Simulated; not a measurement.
# Tetraphenylethylene (C₂₆H₂₀): one molecule under many settings

How do the results and run time of tetraphenylethylene (C₂₆H₂₀) respond when the settings are drawn wide?

The runs use an electronic-structure code, Gaussian basis; the settings change from run to run.

## (1) The relaxed structure

An earlier PBE-D4/def2-SVP relaxation fixed the geometry.

SMILES `c1ccc(C(=C(c2ccccc2)c2ccccc2)c2ccccc2)cc1`, 46 atoms, charge 0, spin multiplicity 1.

Atoms are counted from 1 here; the program's logs count them from 0.

Bond lengths: C1–C2 1.405 Å, C1–C26 1.404 Å, C1–H27 1.101 Å, C2–C3 1.400 Å, C2–H28 1.101 Å, C3–C4 1.414 Å, C3–H29 1.100 Å, C4–C5 1.488 Å, C4–C25 1.414 Å, C5–C6 1.381 Å, C5–C19 1.488 Å, C6–C7 1.488 Å, C6–C13 1.488 Å, C7–C8 1.414 Å, C7–C12 1.414 Å, C8–C9 1.400 Å, C8–H30 1.100 Å, C9–C10 1.405 Å and more. Angles: C2–C1–C26 119.5°, C2–C1–H27 120.2°, C26–C1–H27 120.2°, C1–C2–C3 120.3°, C1–C2–H28 120.1°, C3–C2–H28 119.6°, C2–C3–C4 120.8°, C2–C3–H29 120.1°, C4–C3–H29 119.1°, C3–C4–C5 121.2°, C3–C4–C25 118.3°, C5–C4–C25 120.5°, C4–C5–C6 122.3°, C4–C5–C19 115.5°, C6–C5–C19 122.3°, C5–C6–C7 122.3°, C5–C6–C13 122.3°, C7–C6–C13 115.5° and more.

Geometry (Å):

```mol
C26H20
  3D, bonds by distance, orders not assigned

 46 49  0  0  0  0  0  0  0  0999 V2000
    2.7509   -2.8100    2.6285 C   0  0
    1.6970   -3.2516    1.8113 C   0  0
    1.0230   -2.3494    0.9793 C   0  0
    1.3883   -0.9841    0.9448 C   0  0
    0.6880   -0.0205    0.0526 C   0  0
   -0.6881    0.0206   -0.0523 C   0  0
   -1.5792   -0.6854    0.9081 C   0  0
   -1.3612   -0.6081    2.3028 C   0  0
   -2.2131   -1.2641    3.1996 C   0  0
   -3.3020   -2.0131    2.7233 C   0  0
   -3.5392   -2.0875    1.3413 C   0  0
   -2.6931   -1.4223    0.4438 C   0  0
   -1.3802    0.7737   -1.1334 C   0  0
   -0.9586    0.6773   -2.4793 C   0  0
   -1.6246    1.3785   -3.4919 C   0  0
   -2.7267    2.1928   -3.1825 C   0  0
   -3.1656    2.2874   -1.8520 C   0  0
   -2.5059    1.5773   -0.8397 C   0  0
    1.5710    0.8959   -0.7191 C   0  0
    2.7323    0.4033   -1.3578 C   0  0
    3.5710    1.2596   -2.0839 C   0  0
    3.2780    2.6302   -2.1696 C   0  0
    2.1407    3.1371   -1.5192 C   0  0
    1.2965    2.2802   -0.8026 C   0  0
    2.4667   -0.5582    1.7540 C   0  0
    3.1339   -1.4595    2.5945 C   0  0
    3.2782   -3.5193    3.2848 H   0  0
    1.4007   -4.3119    1.8179 H   0  0
    0.2013   -2.6999    0.3379 H   0  0
   -0.5123   -0.0192    2.6799 H   0  0
   -2.0290   -1.1855    4.2822 H   0  0
   -3.9694   -2.5314    3.4289 H   0  0
   -4.3933   -2.6674    0.9586 H   0  0
   -2.8860   -1.4773   -0.6384 H   0  0
   -0.0988    0.0375   -2.7264 H   0  0
   -1.2838    1.2842   -4.5344 H   0  0
   -3.2479    2.7465   -3.9786 H   0  0
   -4.0318    2.9186   -1.6004 H   0  0
   -2.8568    1.6486    0.2011 H   0  0
    2.9687   -0.6694   -1.2873 H   0  0
    4.4632    0.8538   -2.5856 H   0  0
    3.9394    3.3040   -2.7357 H   0  0
    1.9120    4.2130   -1.5660 H   0  0
    0.4095    2.6818   -0.2912 H   0  0
    2.7741    0.4983    1.7250 H   0  0
    3.9623   -1.1051    3.2272 H   0  0
  1  2  8  0
  1 26  8  0
  1 27  8  0
  2  3  8  0
  2 28  8  0
  3  4  8  0
  3 29  8  0
  4  5  8  0
  4 25  8  0
  5  6  8  0
  5 19  8  0
  6  7  8  0
  6 13  8  0
  7  8  8  0
  7 12  8  0
  8  9  8  0
  8 30  8  0
  9 10  8  0
  9 31  8  0
 10 11  8  0
 10 32  8  0
 11 12  8  0
 11 33  8  0
 12 34  8  0
 13 14  8  0
 13 18  8  0
 14 15  8  0
 14 35  8  0
 15 16  8  0
 15 36  8  0
 16 17  8  0
 16 37  8  0
 17 18  8  0
 17 38  8  0
 18 39  8  0
 19 20  8  0
 19 24  8  0
 20 21  8  0
 20 40  8  0
 21 22  8  0
 21 41  8  0
 22 23  8  0
 22 42  8  0
 23 24  8  0
 23 43  8  0
 24 44  8  0
 25 26  8  0
 25 45  8  0
 26 46  8  0
M  END
```

## (2) B3LYP/cc-pVTZ

This run has unrestricted orbitals, atoms shaken by 0.15 Å, density fitting with def2-universal-jkfit, a point charge of 1.00 e beside it.

Contents of in.yaml:

```yaml
crystal:
  periodic: [false, false, false]
  atoms:
    - {symbol: C, position_ang: [2.816083, -2.629963, 2.560639]}
    - {symbol: C, position_ang: [1.299015, -3.199103, 1.733609]}
    - {symbol: C, position_ang: [1.423297, -2.304432, 0.945315]}
    - {symbol: C, position_ang: [1.422621, -1.207335, 0.703113]}
    - {symbol: C, position_ang: [0.693017, -0.214426, -0.069805]}
    - {symbol: C, position_ang: [-0.706564, -0.062869, 0.023576]}
    - {symbol: C, position_ang: [-1.505511, -0.676978, 0.995423]}
    - {symbol: C, position_ang: [-1.153321, -0.803706, 2.370583]}
    - {symbol: C, position_ang: [-2.270146, -1.265658, 3.081743]}
    - {symbol: C, position_ang: [-3.232776, -1.799924, 2.872256]}
    - {symbol: C, position_ang: [-3.623186, -1.861537, 1.240332]}
    - {symbol: C, position_ang: [-2.713125, -1.418956, 0.389486]}
    - {symbol: C, position_ang: [-1.292409, 0.740123, -1.290949]}
    - {symbol: C, position_ang: [-0.856227, 0.743177, -2.391488]}
    - {symbol: C, position_ang: [-1.353423, 1.291410, -3.610059]}
    - {symbol: C, position_ang: [-2.422036, 2.071554, -3.343526]}
    - {symbol: C, position_ang: [-3.176677, 2.605115, -1.943461]}
    - {symbol: C, position_ang: [-2.528346, 1.687528, -0.915940]}
    - {symbol: C, position_ang: [1.440746, 0.836865, -0.603374]}
    - {symbol: C, position_ang: [2.726198, 0.331667, -1.374649]}
    - {symbol: C, position_ang: [3.458881, 0.996057, -2.099158]}
    - {symbol: C, position_ang: [3.316158, 2.694666, -2.356861]}
    - {symbol: C, position_ang: [2.185699, 2.895539, -1.436636]}
    - {symbol: C, position_ang: [1.478529, 2.364447, -0.703095]}
    - {symbol: C, position_ang: [2.561953, -0.660965, 1.831079]}
    - {symbol: C, position_ang: [3.266772, -1.394669, 2.568779]}
    - {symbol: H, position_ang: [3.092302, -3.420135, 3.169320]}
    - {symbol: H, position_ang: [1.278558, -4.252703, 1.610392]}
    - {symbol: H, position_ang: [0.404556, -2.839647, 0.327274]}
    - {symbol: H, position_ang: [-0.524092, 0.135158, 2.528435]}
    - {symbol: H, position_ang: [-1.848083, -0.919857, 4.478038]}
    - {symbol: H, position_ang: [-4.203532, -2.379443, 3.445142]}
    - {symbol: H, position_ang: [-4.526597, -2.630962, 0.921414]}
    - {symbol: H, position_ang: [-2.802805, -1.633542, -0.364596]}
    - {symbol: H, position_ang: [0.080890, 0.182666, -2.797031]}
    - {symbol: H, position_ang: [-1.466050, 1.316995, -4.565597]}
    - {symbol: H, position_ang: [-3.176573, 2.576142, -4.132835]}
    - {symbol: H, position_ang: [-4.057866, 2.848459, -1.754389]}
    - {symbol: H, position_ang: [-2.942133, 1.708870, 0.037868]}
    - {symbol: H, position_ang: [2.736398, -0.942971, -1.172548]}
    - {symbol: H, position_ang: [4.290102, 0.765108, -2.471187]}
    - {symbol: H, position_ang: [3.930025, 3.592206, -2.616755]}
    - {symbol: H, position_ang: [2.196790, 4.267175, -1.673311]}
    - {symbol: H, position_ang: [0.311511, 2.632214, -0.243500]}
    - {symbol: H, position_ang: [2.865340, 0.350267, 1.989295]}
    - {symbol: H, position_ang: [3.930792, -1.071647, 3.359834]}
basis:
  gaussian: {orbitals: cc-pVTZ, fitting: {mean_field: def2-universal-jkfit}, point_charges: [{charge: 1.00, position_ang: [7.152, -0.581, 0.584]}]}
magnetization: {spin_polarized: true, initial_magnetization: 0}
hamiltonian: {xc: {name: B3LYP}}
output: {forces: true}
```

Run with:

```bash
dft run in.yaml --threads 2 --pin off --events-out ev --progress --plain --max-ram 22528MiB --backend cuda --devices 0, --max-vram 18GiB
```

The log of the run, shortened:

```text
Functional definition: B3LYP
  name "B3LYP"
  cite "Stephens, Devlin, Chabalowski & Frisch, J. Phys. Chem. 98, 11623 (1994) doi:10.1021/j100096a001"
  cite "Becke, Phys. Rev. A 38, 3098 (1988) doi:10.1103/PhysRevA.38.3098"
  cite "Lee, Yang & Parr, Phys. Rev. B 37, 785 (1988) doi:10.1103/PhysRevB.37.785"
  cite "Vosko, Wilk & Nusair, Can. J. Phys. 58, 1200 (1980) doi:10.1139/p80-159"
[...]
2310 factors; integrals over basis functions are off by at most 1.1e0 eV
[...]
mean field -27259.54392525 eV, -1001.7697620706 hartree, gradient 4.4e-6 eV, S^2 0.009746; 7 other end points of the search recorded, 0 dependent functions left out
[...]
reference -27259.54449696 eV, -1001.7697830803 hartree; 88, 88 occupied and 972, 972 virtual orbitals, 2310 factors
Total energy: -27259.54449696 eV, -1001.7697830803 hartree
Atom 0 at     2.816083    -2.629963     2.560639 Å, force    -4.011168    -6.499658     0.753993 eV/Å
Atom 1 at     1.299015    -3.199103     1.733609 Å, force     8.070624    -6.088161    10.853058 eV/Å
Atom 2 at     1.423297    -2.304432     0.945315 Å, force    -9.400498   -15.638826    -7.808741 eV/Å
Atom 3 at     1.422621    -1.207335     0.703113 Å, force     5.436795    23.569809    -0.271900 eV/Å
Atom 4 at     0.693017    -0.214426    -0.069805 Å, force    -2.430697     1.202952     2.004085 eV/Å
Atom 5 at    -0.706564    -0.062869     0.023576 Å, force     2.377075     1.471694    -3.749864 eV/Å
[...]
Atom 30 at    -1.848083    -0.919857     4.478038 Å, force    -1.535879    -1.356101    -3.206645 eV/Å
Atom 31 at    -4.203532    -2.379443     3.445142 Å, force     3.345724     2.140803    -0.994232 eV/Å
Atom 32 at    -4.526597    -2.630962     0.921414 Å, force     2.310704     2.335900     0.833207 eV/Å
Atom 33 at    -2.802805    -1.633542    -0.364596 Å, force    -2.215319    -5.842137   -24.977650 eV/Å
Atom 34 at     0.080890     0.182666    -2.797031 Å, force    -1.232957     0.196461     1.968691 eV/Å
Atom 35 at    -1.466050     1.316995    -4.565597 Å, force     1.928712    -1.682919    -6.217868 eV/Å
Atom 36 at    -3.176573     2.576142    -4.132835 Å, force     2.467795    -1.484914     0.849431 eV/Å
Atom 37 at    -4.057866     2.848459    -1.754389 Å, force    -7.472290     3.021853     0.863610 eV/Å
Atom 38 at    -2.942133     1.708870     0.037868 Å, force    -0.301726    -0.379111     1.700986 eV/Å
Atom 39 at     2.736398    -0.942971    -1.172548 Å, force     0.770761     3.663800    -1.056018 eV/Å
Atom 40 at     4.290102     0.765108    -2.471187 Å, force     6.269570    -2.834156    -3.369677 eV/Å
Atom 41 at     3.930025     3.592206    -2.616755 Å, force    -0.241901    -1.699855    -0.200796 eV/Å
Atom 42 at     2.196790     4.267175    -1.673311 Å, force    -1.191262    -3.348473     1.584316 eV/Å
Atom 43 at     0.311511     2.632214    -0.243500 Å, force     3.660681     0.536080    -1.052463 eV/Å
Atom 44 at     2.865340     0.350267     1.989295 Å, force    -0.918196     1.386504    -0.889084 eV/Å
Atom 45 at     3.930792    -1.071647     3.359834 Å, force     0.611081     0.378326    -0.180828 eV/Å
Dipole moment:    -1.118341    -0.237432     0.005918 e Å
```

It took 38 s on 1 × H100 (card shared with other runs) with 2 threads of AMD EPYC 7R13, shared host; peak host memory 2.2 GiB.

Largest force 27.160 eV/Å, dipole 5.49 D, ⟨S²⟩ 0.010.

(Part 1 of 2 ends here.)
